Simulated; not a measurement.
Set up this calculation, as the native input.

| Property | Result |
| --- | --- |
| Task | single point |
| Functional | PBE |
| Potentials or basis | built-in PAW |
| Cutoff | 420 eV (not typed: the program's choice for these potentials) |
| k mesh | 10 × 10 × 10 |
| Occupations | gaussian, width 0.015 eV |
| Spin | no spin polarisation |

Crystal: ZrB.

```
CELL_PARAMETERS angstrom
0.00000 2.32500 2.32500
2.32500 0.00000 2.32500
2.32500 2.32500 0.00000
ATOMIC_POSITIONS crystal
Zr 0.00000 0.00000 0.00000
B 0.50000 0.50000 0.50000
```

These files were run (other wordings do the same):

input.yaml

```yaml
crystal:
  lattice:
    - [0.0, 2.325, 2.325]
    - [2.325, 0.0, 2.325]
    - [2.325, 2.325, 0.0]
  atoms:
    - { symbol: Zr, position: [0.0, 0.0, 0.0] }
    - { symbol: B, position: [0.5, 0.5, 0.5] }
hamiltonian:
  xc: pbe
  pseudopotentials: { kind: paw }
kpoints:
  mp_grid: { grid: [10, 10, 10] }
scf:
  occupations: { method: gaussian, width: 0.015 }
output:
  forces: true
  stress: true
  eigenvalues: true
```

Potentials or basis: built-in PAW.

The run is started by

```console
$ dft run input.yaml --threads 2 --pin off --max-ram 5632MiB --backend cpu --events-out ev --progress --plain --runs-dir out
```

It gave:

| Item | Value |
| --- | --- |
| Pressure | 34.5 GPa |
| Band gap on the k mesh | none (metal or under the smearing width) |

Caveat: the pressure on the cell as given is tens of GPa.

It took 0.52 s on 2 threads of Intel(R) Xeon(R) Platinum 8488C (Sapphire Rapids), with other jobs on the host, peak memory 0.36 GiB.
